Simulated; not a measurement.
**BaTe: a line through an energy map**

Aim: follow the energy of BaTe (Fm-3m, No. 225; 2 atoms in the cell) along one coordinate, amplitude of mode 4 (95 cm⁻¹), with the other held at equal normal strain along x, y and z = 0.83 %.

Computed with an electronic-structure code (DFT PBEsol, scalar-relativistic, plane waves, PAW, unless a step's input says otherwise).

5 further runs of the same task are left out: 1 that didn't finish, 4 set aside as unsound or not needed.

### Step 1. The system as given

Symmetry: Fm-3m, No. 225, cubic system. The conventional cell has a = 6.943 Å, b = 6.943 Å, c = 6.943 Å, α = 90.00°, β = 90.00°, γ = 90.00°. Around Ba (site symmetry m-3m) lie 6 Te at 3.47 Å. Te (site symmetry m-3m) has 6 Ba at 3.47 Å as nearest neighbours.

As a file:

```cif
data_structure
_symmetry_space_group_name_H-M 'P 1'
_symmetry_Int_Tables_number 1
_cell_length_a 4.9093
_cell_length_b 4.9093
_cell_length_c 4.9093
_cell_angle_alpha 60.000
_cell_angle_beta 60.000
_cell_angle_gamma 60.000
_cell_volume 83.66
loop_
_atom_site_label
_atom_site_type_symbol
_atom_site_fract_x
_atom_site_fract_y
_atom_site_fract_z
_atom_site_occupancy
Ba1 Ba 0.00000 0.00000 0.00000 1
Te1 Te 0.50000 0.50000 0.50000 1
```

It is the result of an earlier relaxation at this level (volume 41.83 Å³/atom; gap on the mesh: 1.46 eV).

### Step 2. The scan

The energy is mapped over a normal mode and a strain (zone-centre modes of the cell shown) (x along [1 0 0], y along [0 1 0], z along [0 0 1] of the conventional cell).

First coordinate, amplitude of mode 4 (95 cm⁻¹), largest displacement in the unstrained cell: 9 values from −0.191 Å. Second coordinate, equal normal strain along x, y and z: 7 values from −2.50 %.

Nothing else is relaxed (the pattern is fixed in fractional coordinates). Energies count from the relaxed high-symmetry cell. Points are written as (first, second).

The modes come from a phonon run on the reference cell, made beforehand.

Displacement patterns for an amplitude of 1 (Å):

```csv
atom,x1,y1,z1
Ba1,0.929,0.000,0.000
Te2,-1.000,0.000,0.000
```

### Step 3. The run at (−0.191 Å, 0.83 %)

The input, input.yaml:

```yaml
crystal:
  lattice:
    - [0.0, 3.5002100037, 3.5002100037]
    - [3.5002100037, 0.0, 3.5002100037]
    - [3.5002100037, 3.5002100037, 0.0]
  atoms:
    - { symbol: Ba, position: [0.0255619381, -0.0255619381, -0.0255619381] }
    - { symbol: Te, position: [0.4724894649, 0.5275105351, 0.5275105351] }
basis:
  ecutwfc: 420
kpoints:
  mp_grid: { grid: [8, 8, 8] }
hamiltonian:
  xc: pbesol
  pseudopotentials: { kind: paw }
scf:
  occupations: { method: gaussian, width: 0.05 }
output:
  forces: true
  stress: true
  eigenvalues: true
```

The run is started by

```bash
> dft run input.yaml --threads 1 --pin off --max-ram 2048MiB --backend cpu --events-out ev --progress --plain --runs-dir out
```

The log of the run:

```text
Warning: RAYON_NUM_THREADS=1 ignored (pool sized by the plan → 1); use --threads N
Engine: dft, aarch64-unknown-linux-gnu
Pseudopotentials: kind: paw
Pseudopotential: Ba, paw, valence charge 10, recommended cutoff 420 eV (normal), Ba.paw
Pseudopotential: Te, paw, valence charge 16, recommended cutoff 420 eV (normal), Te.paw
Functional definition: PBEsol
  exchange = pbesol_x
  correlation = pbesol_c
Crystal: 2 atoms, lattice volume = 85.765 Å³
Basis set: ecut = 420 eV, 1687 PW (Γ), exchange–correlation on 72×72×72 points (8 copies of the dense FFT grid, shifted against one another)
Bands: 17, of which v1, the nominal top of the filled ones, is band 13 counted from 1 (12 counted from 0)
Symmetry: 8 space group operations
Space group: I4mm (ITA 107), of the structure as read, at distance tolerance 4.4e-5 Å
k-points: 59 of 512 (time reversal used)
Non-local potential: Ba, projectors of the file, l = 0: 3, l = 1: 2, l = 2: 2, l = 3: 2
Non-local potential: Te, projectors of the file, l = 0: 2, l = 1: 2, l = 2: 2, l = 3: 2
PAW form: soft (Blöchl's): semilocal exchange-correlation on the pseudo side does not see the compensation charge
PAW frozen core: Ba, regenerated for the run's functional, and the local potential with it (the file was generated under x = pbe(κ = 0.804, μ = 0.2195149727645171), c = pbe(β = 0.06672455060314922))
PAW frozen core: Te, regenerated for the run's functional, and the local potential with it (the file was generated under x = pbe(κ = 0.804, μ = 0.2195149727645171), c = pbe(β = 0.06672455060314922))
PAW one-centre angular grid: Ba, 194 points (default); XC on 64 Gauss nodes
PAW one-centre angular grid: Te, 590 points (default); XC on 64 Gauss nodes
Initial density: superposition of atomic densities (neutral atoms: chi_scale 0, normalization atom), corrected by the library's trained network
Initial wavefunctions: pseudopotential atomic-orbital guess
Functional: x = pbesol(κ = 0.804, μ = 0.12345679012345678), c = pbesol(β = 0.046)
SCF iter   1: F=—  HF=-12767.540268 eV  |F-HF|=—  |Δ(HF+E_count)|=         —  Δρ=2.12e-3  dr2=7.86e-3  ethr=1.77e-3  ⟨swp⟩=10.0  Hψ=6715  notcnv=0
preconditioner: auto → none  [insulator: Δε(μ)=1.641 eV  Ē_g=11.106 eV  σ=0.050 eV  W_gap=1.00  n_scr=14 (ndim 8)  ℏωp=15.0 eV  f_vac=0.012  D(μ)=0.00/eV (n_scr^D=0)  ε∞_Penn≈2.8]
SCF iter   2: F=—  HF=-12767.537492 eV  |F-HF|=—  |Δ(HF+E_count)|=   2.78e-3  Δρ=8.24e-4  dr2=4.31e-4  ethr=3.02e-5  ⟨swp⟩=2.6  Hψ=2321  notcnv=0
SCF iter   3: F=—  HF=-12767.537543 eV  |F-HF|=—  |Δ(HF+E_count)|=   5.11e-5  Δρ=4.16e-4  dr2=1.01e-4  ethr=1.66e-6  ⟨swp⟩=2.4  Hψ=1393  notcnv=0
SCF iter   4: F=—  HF=-12767.537587 eV  |F-HF|=—  |Δ(HF+E_count)|=   4.38e-5  Δρ=1.83e-4  dr2=2.03e-5  ethr=3.87e-7  ⟨swp⟩=1.0  Hψ=1016  notcnv=0
SCF iter   5: F=—  HF=-12767.537593 eV  |F-HF|=—  |Δ(HF+E_count)|=   6.03e-6  Δρ=4.14e-5  dr2=9.35e-7  ethr=7.81e-8  ⟨swp⟩=2.1  Hψ=1234  notcnv=0
SCF iter   6: F=-12767.537593 eV  HF=-12767.537593 eV  |F-HF|=2.10e-9  |Δ(HF+E_count)|=   4.37e-7  Δρ=4.91e-6  dr2=1.76e-8  ethr=3.85e-10  ⟨swp⟩=6.9  Hψ=5862  notcnv=0
SCF 1 converged in 6 iterations: F = -12767.537593 eV  dr2 = 1.76e-8
SCF converged after 6 iterations
Free energy (F): -12767.537593 eV
Harris-Foulkes:  -12767.537593 eV  (|F-HF|=2.10e-9)
Internal energy: -12767.537593 eV  (E = F + TS)
E sigma→0 (E₀):  -12767.537593 eV
Fermi energy:    6.939916 eV
--- Per-component energies (eV) ---
  E_band       = -336.974499
  E_kinetic    = 350.476928
  E_local      = -1867.502864  (includes V_loc(G=0)·N_el)
  E_nonlocal   = -249.040697
  E_hartree    = 1044.130951
  E_xc         = -291.002650
  E_vxc        = -240.800387  (∫ρ·V_xc dr)
  E_paw        = -9725.820709  (= ΣΔE_a)
  E_vpaw       = -418.367665  (= ΣTr[D̂ρ^β])
  E_aug_tail   = -0.000179  (compensation charges beyond the density's cutoff)
  E_ewald      = -2029.304621
  E_core_change = 0.526248  (= ΣΔE_core)
  E_smearing   = -0.000000  (= −TS)
  E_closure    = -0.000000  (closes the sum)
  Σ components = -12767.537593   (vs F -12767.537593, Δ=0.00e0)
--- Forces (eV/Å), atoms counted from 1 ---
  atom   1  Ba     1.05824094     0.00000000     0.00000000
  atom   2  Te    -1.05832164     0.00000000     0.00000000
  max |Σ_I F_I| component: 8.07e-5 eV/Å
--- Stress (GPa, compression-positive) ---
        3.274748       0.000000       0.000000
        0.000000      -1.107845       0.000000
        0.000000       0.000000      -1.107845
  P = ⅓ Tr σ = 0.3530 GPa (3.530 kbar)
--- Band table (eV; the first three rows and the last of 59) ---
  k-point 0: bands = ["-28.6343", "-28.6323", "-28.6258", "-28.6217", "-28.6217", "-20.5835", "-5.8209", "-5.7221", "-5.7221", "-3.2454", "6.0696", "6.0696", "6.0946", "9.0415", "9.2598", "9.4500", "9.4500"]
  k-point 1: bands = ["-28.6343", "-28.6324", "-28.6258", "-28.6217", "-28.6217", "-20.5814", "-5.8762", "-5.7467", "-5.7244", "-3.1287", "5.5774", "5.9050", "6.0004", "9.1576", "9.3873", "9.4670", "9.8217"]
  k-point 2: bands = ["-28.6343", "-28.6324", "-28.6258", "-28.6216", "-28.6216", "-20.5763", "-6.0306", "-5.7641", "-5.7300", "-2.8641", "4.8375", "5.5688", "5.6536", "9.2378", "9.8487", "9.8619", "10.9584"]
  k-point 58: bands = ["-28.6345", "-28.6324", "-28.6256", "-28.6216", "-28.6216", "-20.5643", "-5.9996", "-5.8750", "-5.8750", "-2.8053", "5.0308", "5.2501", "5.2501", "9.8999", "9.8999", "11.1090", "11.4799"]
```

Wall time 17 s (1 thread of Arm Neoverse N1, shared host); peak memory 0.4 GiB.

That is 172 meV from the zero.

### Step 4. A further run, with the input changed

input.yaml: that of step 3 with these lines changed.

```diff
@@ -8,4 +8,2 @@
     - { symbol: Te, position: [0.4724894649, 0.5275105351, 0.5275105351] }
-basis:
-  ecutwfc: 420
 kpoints:
@@ -16,6 +14,7 @@
 scf:
-  occupations: { method: gaussian, width: 0.05 }
+  occupations: { method: cold, width: 0.005 }
+  convergence: { dr2_threshold: 0.0001 }
 output:
   forces: true
+  eigenvalues: true
   stress: true
-  eigenvalues: true
```

The run is started by

```bash
> dft run input.yaml --threads 1 --pin off --max-ram 2048MiB --backend cpu --events-out ev --progress --plain --runs-dir out
```

The log of the run:

```text
Warning: scf.convergence.dr2_threshold = 1e-4 eV is looser than this run's default, which is 1e-7 eV or tighter. The error in the forces grows as the threshold's square root, so leave the key out unless less accurate forces are enough
Warning: output.stress: scf.convergence.dr2_threshold = 1e-4 eV is looser than the 2e-10 eV advised for a printed stress (1e-10 eV for each atom of the cell: 2). What an SCF threshold leaves in a stress goes as its square root, and in the free energy as the threshold itself, and one threshold admits the most on a small cell: of the crystals measured, under no hybrid functional and no lock of the moments, on runs that ended without the residual-converged pass, on stresses that held no estimate of that error, the worst erred by over 100 MPa in a component at 1e-7 eV an atom and by under 5 at 1e-10. Set scf.convergence.dr2_threshold to 2e-10 eV or tighter. The threshold is an SCF's pass mark: one that does not reach it within its budget of iterations ends unconverged, or closes short of it on a stop that the run arms, and scf.convergence.dr2_threshold's page says what that costs each kind of run
Warning: RAYON_NUM_THREADS=1 ignored (pool sized by the plan → 1); use --threads N
[... 7 set-up lines as earlier in the session ...]
Crystal: 2 atoms, lattice volume = 85.765 Å³
Basis set: ecut = 420 eV, 1687 PW (Γ), exchange–correlation on 72×72×72 points (8 copies of the dense FFT grid, shifted against one another)
Bands: 17, of which v1, the nominal top of the filled ones, is band 13 counted from 1 (12 counted from 0)
[... 2 set-up lines as earlier in the session ...]
k-points: 59 of 512 (time reversal used)
[... 10 set-up lines as earlier in the session ...]
SCF iter   1: F=—  HF=-12767.540211 eV  |F-HF|=—  |Δ(HF+E_count)|=         —  Δρ=2.12e-3  dr2=7.83e-3  ethr=1.77e-3  ⟨swp⟩=10.6  Hψ=6919  notcnv=0
preconditioner: auto → none  [insulator: Δε(μ)=1.641 eV  Ē_g=11.106 eV  σ=0.005 eV  W_gap=1.00  n_scr=14 (ndim 8)  ℏωp=15.0 eV  f_vac=0.012  D(μ)=0.00/eV (n_scr^D=0)  ε∞_Penn≈2.8]
SCF iter   2: F=—  HF=-12767.537489 eV  |F-HF|=—  |Δ(HF+E_count)|=   2.72e-3  S|Δr|=    0.00e0  Δρ=8.24e-4  dr2=4.27e-4  ethr=3.01e-5  ⟨swp⟩=3.5  Hψ=2578  notcnv=0
SCF iter   3: F=—  HF=-12767.537543 eV  |F-HF|=—  |Δ(HF+E_count)|=   5.39e-5  S|Δr|=    0.00e0  Δρ=4.15e-4  dr2=1.00e-4  ethr=1.64e-6  ⟨swp⟩=3.3  Hψ=1817  notcnv=0
SCF iter   4: F=-12767.537591 eV  HF=-12767.537587 eV  |F-HF|=3.92e-6  |Δ(HF+E_count)|=   4.45e-5  S|Δr|=    0.00e0  Δρ=1.75e-4  dr2=1.83e-5  ethr=3.85e-7  ⟨swp⟩=4.5  Hψ=5043  notcnv=0
SCF 1 converged in 4 iterations: F = -12767.537591 eV  dr2 = 1.83e-5
SCF converged after 4 iterations
Stability not checked: this state was not tested for a lower state beside it, because cold or Methfessel-Paxton smearing, or corrected tetrahedra, fill the levels in a way that the test cannot read (fill_not_monotonic; see scf.lower_state_search)
Free energy (F): -12767.537591 eV
Harris-Foulkes:  -12767.537587 eV  (|F-HF|=3.92e-6)
Internal energy: -12767.537591 eV  (E = F + TS)
E sigma→0 (E₀):  -12767.537591 eV
Fermi energy:    6.945423 eV
Step filling:    the computed levels leave a gap of 1.6908 eV = 338.2 smearing widths at the electron count; against every level under it full and every level over it empty, smearing changes F+E_penalty+E_count by +0.00e0 meV and its σ→0 estimate by +0.00e0 meV
--- Per-component energies (eV) ---
  E_band       = -336.888206
  E_kinetic    = 350.471393
  E_local      = -1867.461401  (includes V_loc(G=0)·N_el)
  E_nonlocal   = -249.044487
  E_hartree    = 1044.093503
  E_xc         = -290.999750
  E_vxc        = -240.797418  (∫ρ·V_xc dr)
  E_paw        = -9725.818297  (= ΣΔE_a)
  E_vpaw       = -418.360865  (= ΣTr[D̂ρ^β])
  E_aug_tail   = -0.000179  (compensation charges beyond the density's cutoff)
  E_ewald      = -2029.304621
  E_core_change = 0.526248  (= ΣΔE_core)
  E_smearing   = -0.000000  (= −TS)
  E_closure    = 0.000000  (closes the sum)
  Σ components = -12767.537591   (vs F -12767.537591, Δ=0.00e0)
--- Forces (eV/Å), atoms counted from 1 ---
  atom   1  Ba     1.05828884     0.00000000    -0.00000000
  atom   2  Te    -1.05833491     0.00000000     0.00000000
  max |Σ_I F_I| component: 4.61e-5 eV/Å
--- Stress (GPa, compression-positive) ---
        3.277447       0.000000       0.000000
        0.000000      -1.107600       0.000000
        0.000000       0.000000      -1.107600
  P = ⅓ Tr σ = 0.3541 GPa (3.541 kbar)
--- Band table (eV; the first three rows and the last of 59) ---
  k-point 0: bands = ["-28.6296", "-28.6276", "-28.6211", "-28.6169", "-28.6169", "-20.5803", "-5.8179", "-5.7193", "-5.7193", "-3.2430", "6.0713", "6.0713", "6.0965", "9.0443", "9.2618", "9.4522", "9.4522"]
  k-point 1: bands = ["-28.6296", "-28.6276", "-28.6211", "-28.6169", "-28.6169", "-20.5782", "-5.8733", "-5.7439", "-5.7217", "-3.1264", "5.5793", "5.9067", "6.0022", "9.1599", "9.3895", "9.4692", "9.8243"]
  k-point 2: bands = ["-28.6296", "-28.6276", "-28.6211", "-28.6169", "-28.6168", "-20.5731", "-6.0278", "-5.7612", "-5.7273", "-2.8616", "4.8393", "5.5705", "5.6554", "9.2400", "9.8508", "9.8640", "10.9611"]
  k-point 58: bands = ["-28.6298", "-28.6276", "-28.6209", "-28.6168", "-28.6168", "-20.5610", "-5.9967", "-5.8723", "-5.8723", "-2.8029", "5.0327", "5.2519", "5.2519", "9.9021", "9.9021", "11.1111", "11.4821"]
```

Run time: 17 s. Hardware: 1 thread of Arm Neoverse N1, shared host; peak memory 0.4 GiB.

### Step 5. Checking the result

The program finished normally, with warnings (force scf threshold loose, stress scf threshold loose). Its log warns: «scf.convergence.dr2_threshold = 1e-4 eV is looser than this run's default, which is 1e-7 eV or tighter. The error in the forces grows as the threshold's square root ...»

In the input, scf.convergence.dr2_threshold is 0.0001. The tolerance lets an unconverged density pass as converged.

To undo it: delete scf.convergence.dr2_threshold (the default then holds).

```csv
run,ending,energy change,pressure (GPa),gap (eV),force (eV/Å),cycles,time
step 3,converged,0,0.4,1.69,1.06,6,17 s
altered,converged,0.0 meV/atom (σ→0),0.4,1.69,1.06,4,17 s
```

Changing the smearing and convergence setting leaves the energy as it was (0.0 meV/atom). Cost: 4 SCF cycles against 6.

### Step 6. Point (−0.143 Å, 0.83 %)

input.yaml: that of step 3 with these lines changed.

```diff
@@ -6,4 +6,4 @@
   atoms:
-    - { symbol: Ba, position: [0.0255619381, -0.0255619381, -0.0255619381] }
-    - { symbol: Te, position: [0.4724894649, 0.5275105351, 0.5275105351] }
+    - { symbol: Ba, position: [0.019164762, -0.019164762, -0.019164762] }
+    - { symbol: Te, position: [0.4793743004, 0.5206256996, 0.5206256996] }
 basis:
@@ -21 +21,5 @@
   eigenvalues: true
+  write_density: true
+  write_potential: true
+  elf: true
+  volumetric_format: npy
```

The run is started by

```bash
> dft run input.yaml --threads 1 --pin off --max-ram 2048MiB --backend cpu --events-out ev --progress --plain --runs-dir out
```

The log of the run:

```text
Warning: RAYON_NUM_THREADS=1 ignored (pool sized by the plan → 1); use --threads N
[... 7 set-up lines as earlier in the session ...]
Crystal: 2 atoms, lattice volume = 85.765 Å³
Basis set: ecut = 420 eV, 1687 PW (Γ), exchange–correlation on 72×72×72 points (8 copies of the dense FFT grid, shifted against one another)
Bands: 17, of which v1, the nominal top of the filled ones, is band 13 counted from 1 (12 counted from 0)
[... 2 set-up lines as earlier in the session ...]
k-points: 59 of 512 (time reversal used)
[... 10 set-up lines as earlier in the session ...]
SCF iter   1: F=—  HF=-12767.620605 eV  |F-HF|=—  |Δ(HF+E_count)|=         —  Δρ=2.11e-3  dr2=8.04e-3  ethr=1.77e-3  ⟨swp⟩=9.9  Hψ=6675  notcnv=0
preconditioner: auto → none  [insulator: Δε(μ)=1.571 eV  Ē_g=11.115 eV  σ=0.050 eV  W_gap=1.00  n_scr=14 (ndim 8)  ℏωp=15.0 eV  f_vac=0.012  D(μ)=0.00/eV (n_scr^D=0)  ε∞_Penn≈2.8]
SCF iter   2: F=—  HF=-12767.617828 eV  |F-HF|=—  |Δ(HF+E_count)|=   2.78e-3  Δρ=8.09e-4  dr2=4.20e-4  ethr=3.09e-5  ⟨swp⟩=2.7  Hψ=2346  notcnv=0
SCF iter   3: F=—  HF=-12767.617865 eV  |F-HF|=—  |Δ(HF+E_count)|=   3.76e-5  Δρ=4.11e-4  dr2=9.84e-5  ethr=1.62e-6  ⟨swp⟩=2.3  Hψ=1404  notcnv=0
SCF iter   4: F=—  HF=-12767.617904 eV  |F-HF|=—  |Δ(HF+E_count)|=   3.89e-5  Δρ=1.79e-4  dr2=1.92e-5  ethr=3.78e-7  ⟨swp⟩=1.0  Hψ=1016  notcnv=0
SCF iter   5: F=—  HF=-12767.617910 eV  |F-HF|=—  |Δ(HF+E_count)|=   6.07e-6  Δρ=4.02e-5  dr2=8.82e-7  ethr=7.39e-8  ⟨swp⟩=2.1  Hψ=1279  notcnv=0
SCF iter   6: F=-12767.617911 eV  HF=-12767.617911 eV  |F-HF|=4.94e-9  |Δ(HF+E_count)|=   3.96e-7  Δρ=4.46e-6  dr2=1.24e-8  ethr=3.85e-10  ⟨swp⟩=11.0  Hψ=8728  notcnv=0
SCF 1 converged in 6 iterations: F = -12767.617911 eV  dr2 = 1.24e-8
SCF converged after 6 iterations
Free energy (F): -12767.617911 eV
Harris-Foulkes:  -12767.617911 eV  (|F-HF|=4.94e-9)
Internal energy: -12767.617911 eV  (E = F + TS)
E sigma→0 (E₀):  -12767.617911 eV
Fermi energy:    6.969861 eV
--- Per-component energies (eV) ---
  E_band       = -336.876094
  E_kinetic    = 350.136529
  E_local      = -1860.276405  (includes V_loc(G=0)·N_el)
  E_nonlocal   = -249.113526
  E_hartree    = 1040.698178
  E_xc         = -290.883188
  E_vxc        = -240.643874  (∫ρ·V_xc dr)
  E_paw        = -9725.808487  (= ΣΔE_a)
  E_vpaw       = -418.374475  (= ΣTr[D̂ρ^β])
  E_aug_tail   = -0.000180  (compensation charges beyond the density's cutoff)
  E_ewald      = -2032.897081
  E_core_change = 0.526248  (= ΣΔE_core)
  E_smearing   = -0.000000  (= −TS)
  E_closure    = 0.000000  (closes the sum)
  Σ components = -12767.617911   (vs F -12767.617911, Δ=0.00e0)
--- Forces (eV/Å), atoms counted from 1 ---
  atom   1  Ba     0.68722785     0.00000000     0.00000000
  atom   2  Te    -0.68725992     0.00000000     0.00000000
  max |Σ_I F_I| component: 3.21e-5 eV/Å
--- Stress (GPa, compression-positive) ---
        1.436257       0.000000       0.000000
        0.000000      -0.972465       0.000000
        0.000000       0.000000      -0.972465
  P = ⅓ Tr σ = -0.1696 GPa (-1.696 kbar)
--- Band table (eV; the first three rows and the last of 59) ---
  k-point 0: bands = ["-28.6244", "-28.6225", "-28.6156", "-28.6127", "-28.6127", "-20.5974", "-5.7871", "-5.7357", "-5.7357", "-3.2587", "6.1500", "6.1500", "6.1583", "9.0597", "9.2394", "9.3496", "9.3496"]
  k-point 1: bands = ["-28.6244", "-28.6225", "-28.6156", "-28.6127", "-28.6127", "-20.5954", "-5.8485", "-5.7538", "-5.7378", "-3.1414", "5.6428", "5.9629", "6.0225", "9.1704", "9.3904", "9.4400", "9.7868"]
  k-point 2: bands = ["-28.6244", "-28.6225", "-28.6156", "-28.6127", "-28.6126", "-20.5904", "-6.0102", "-5.7627", "-5.7427", "-2.8747", "4.8654", "5.5933", "5.6424", "9.2759", "9.8731", "9.8762", "10.9688"]
  k-point 58: bands = ["-28.6246", "-28.6224", "-28.6154", "-28.6126", "-28.6126", "-20.5785", "-5.9576", "-5.8879", "-5.8879", "-2.8288", "5.0226", "5.2945", "5.2945", "9.8266", "9.8266", "11.1060", "11.4580"]
```

It took 23 s on 1 thread of Arm Neoverse N1, shared host; peak memory 0.4 GiB.

Axes a, b and c in the maps are those of this run's conventional cell (a, b, c = 4.950, 4.950, 7.000 Å).

Density in a lattice plane of the grid's cell (edges 4.95 and 7.00 Å, at 0.000 of the third edge), which holds Ba and Te.

Ten even steps from ' ' (0.01 e/Å³) to '@' (16.19 e/Å³):
```
                                
                                
                                
                                
                                
                                
                                
--::                          ::
@@**..                      ..**
@@**..                      ..**
==::                          ::
                                
                                
                                
                                
                                
                                
                                
                                
                                
```
Columns run along the first of these edges and rows up along the second, over one cell in 16 and 20 even steps from the bottom left corner. Atoms in the plane (fractional): Ba at (0.00, 0.98), Te at (0.00, 0.52).

ELF in the same plane.

Ten even steps from '0' (0.01) to '9' (0.88):
```
0299710000017992
6899400000005998
9985100000001589
4321000000000123
3222110000011222
7777642000246777
5678863101368876
2356874101478653
0036885101588630
0035785101587530
1246874101478642
5567863101368765
7788752000257887
7776420000024677
1111100000001111
1100000000000001
8752000000000257
9997200000002799
5799510000015997
0189710000017981
```
Columns run along the first of these edges and rows up along the second, over one cell in 16 and 20 even steps from the bottom left corner. Atoms in the plane (fractional): Ba at (0.00, 0.98), Te at (0.00, 0.52).

Both are smooth fields of the valence electrons: close to the nuclei they are not physical.

The highest ELF values outside the cores: 0.75 beside Te, off the lines to its neighbours, 1.4 Å from Te.

On the map this point reads 92 meV.

(Part 1 of 2 ends here.)
